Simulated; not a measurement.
# Sr: a single-point run

The task is a single-point run on Sr. The structure is shown as the input types it.

This is Sr in the hcp structure; at room conditions it is fcc.

Method: DFT, PBEsol, all-electron LAPW, scalar-relativistic; levels and slopes on a fine mesh, independent-particle optical spectra, computed with an electronic-structure code.

### 1 Input and run

input.yaml

```yaml
crystal:
  lattice:
    - [4.19041897813, 0.0, 0.0]
    - [-2.09520948907, 3.62900928756, 0.0]
    - [0.0, 0.0, 6.88922076691]
  atoms:
    - { symbol: sr, position: [0.333333333333, 0.666666666667, 0.25] }
    - { symbol: Sr, position: [0.666666666667, 0.333333333333, 0.75] }
kpoints:
  mp_grid: { grid: [10, 10, 6] }
scf:
  occupations: { method: fermi_dirac, width: 0.08 }
  max_iter: 60
hamiltonian:
  xc: pbesol
  pseudopotentials: { kind: all_electron, lapw: { basis_error: 0.001 } }
output:
  forces: true
  stress: true
  eigenvalues: true
  eigenstates:
    nscf_kmesh: { grid: [16, 16, 8] }
    de_dk: true
    e_range: [-14, 14]
  optics:
    e_range: [0, 20]
    de: 0.2
    sigma: 0.1
    bands: { spectra_wanted_up_to: 20 }
    nscf_kmesh: { grid: [16, 16, 8] }
    drude_damping: 0.1
checkpoint:
  write: ck
  write_wavefunctions: false
```

Started as:

```
$ dft run input.yaml --threads 1 --pin off --max-ram 3072MiB --backend cpu --events-out ev --progress --plain --runs-dir out
```

The program printed:

```text
Error: YAML parse error: error: line 7 column 17: `sr` is not an element symbol (H … Og, case-exact)
 --> <input>:7:17
  |
5 |     - [0.0, 0.0, 6.88922076691]
6 |   atoms:
7 |     - { symbol: sr, position: [0.333333333333, 0.666666666667, 0.25] }
  |                 ^ `sr` is not an element symbol (H … Og, case-exact)
8 |     - { symbol: Sr, position: [0.666666666667, 0.333333333333, 0.75] }
9 | kpoints:
  |
```

Wall time 0.02 s (1 thread of Arm Neoverse V2, shared host); peak memory 0.02 GiB.

### 2 Diagnosis

Nothing was computed: the input was turned down at the start. It says: «line 7 column 17: `sr` is not an element symbol (H … Og, case-exact)»

One of the atoms is labelled with something that isn't a chemical symbol in the accepted spelling.

What to do: mend the symbol.

### 3 Again, with the input mended

Besides the cure, the input differs in scf.max_iter.

input.yaml, as its differences from that of step 1:

```diff
@@ -6,3 +6,3 @@
   atoms:
-    - { symbol: sr, position: [0.333333333333, 0.666666666667, 0.25] }
+    - { symbol: Sr, position: [0.333333333333, 0.666666666667, 0.25] }
     - { symbol: Sr, position: [0.666666666667, 0.333333333333, 0.75] }
@@ -12,3 +12,2 @@
   occupations: { method: fermi_dirac, width: 0.08 }
-  max_iter: 60
 hamiltonian:
```

Started as:

```
$ dft run input.yaml --threads 1 --pin off --max-ram 3072MiB --backend cpu --events-out ev --progress --plain --runs-dir out
```

The main lines of its log:

```text
[...]
Basis set: ecut = 74.71791691155711 eV, 147 PW (Γ), exchange–correlation at level 2
[...]
k-points: 56 of 600
[...]
SCF iter   1: F=—  HF=-172934.239396 eV  |F-HF|=—  |Δ(HF+E_count)|=         —  Δρ=2.92e-3  dr2=2.04e-2  ethr=5.13e-5  ⟨swp⟩=3.4  Hψ=8680  notcnv=0
preconditioner: auto → Kerker (q_TF=auto, 2.324 Å⁻¹)  [metal: Δε(μ)=0.011 eV  Ē_g=2.382 eV  σ=0.080 eV  W_gap=0.03  n_scr=22 (ndim 8)  ℏωp=7.3 eV  f_vac=0.000  D(μ)=2.60/eV (n_scr^D=22)]
SCF iter   2: F=—  HF=-172934.244141 eV  |F-HF|=—  |Δ(HF+E_count)|=   4.75e-3  Δρ=2.24e-3  dr2=1.26e-2  ethr=5.09e-5  ⟨swp⟩=2.0  Hψ=4455  notcnv=0
[...]
SCF iter  10: F=—  HF=-172934.245795 eV  |F-HF|=—  |Δ(HF+E_count)|=  1.46e-10  Δρ=1.66e-7  dr2=4.07e-11  ethr=2.13e-12 (applied; sched 1.02e-12)  ⟨swp⟩=2.0  Hψ=4455  notcnv=0
SCF iter  11: F=-172934.245795 eV  HF=-172934.245795 eV  |F-HF|=2.91e-11  |Δ(HF+E_count)|=  1.46e-10  Δρ=3.85e-8  dr2=2.12e-12  ethr=2.13e-12 (applied; sched 1.00e-12)  ⟨swp⟩=2.0  Hψ=4455  notcnv=0
[...]
SCF converged after 11 iterations
Free energy (F): -172934.245795 eV
[...]
E sigma→0 (E₀):  -172934.216877 eV
[...]
Fermi energy:    6.266482 eV
[...]
  P = ⅓ Tr σ = -0.0028 GPa (-0.028 kbar)
[...]
```

Run time: 2 min. Hardware: 1 thread of Arm Neoverse V2, shared host; peak memory 0.42 GiB.

### 4 What came out

```
       quantity                      value
      first try                    refused
          cause     no such element symbol
     second try   converged, 11 SCF cycles
   total energy            -172934.2458 eV
       pressure                   0.00 GPa
gap on the mesh  none (metal on this mesh)
  largest force                 0.000 eV/Å
```

The second try converges in 11 SCF cycles.
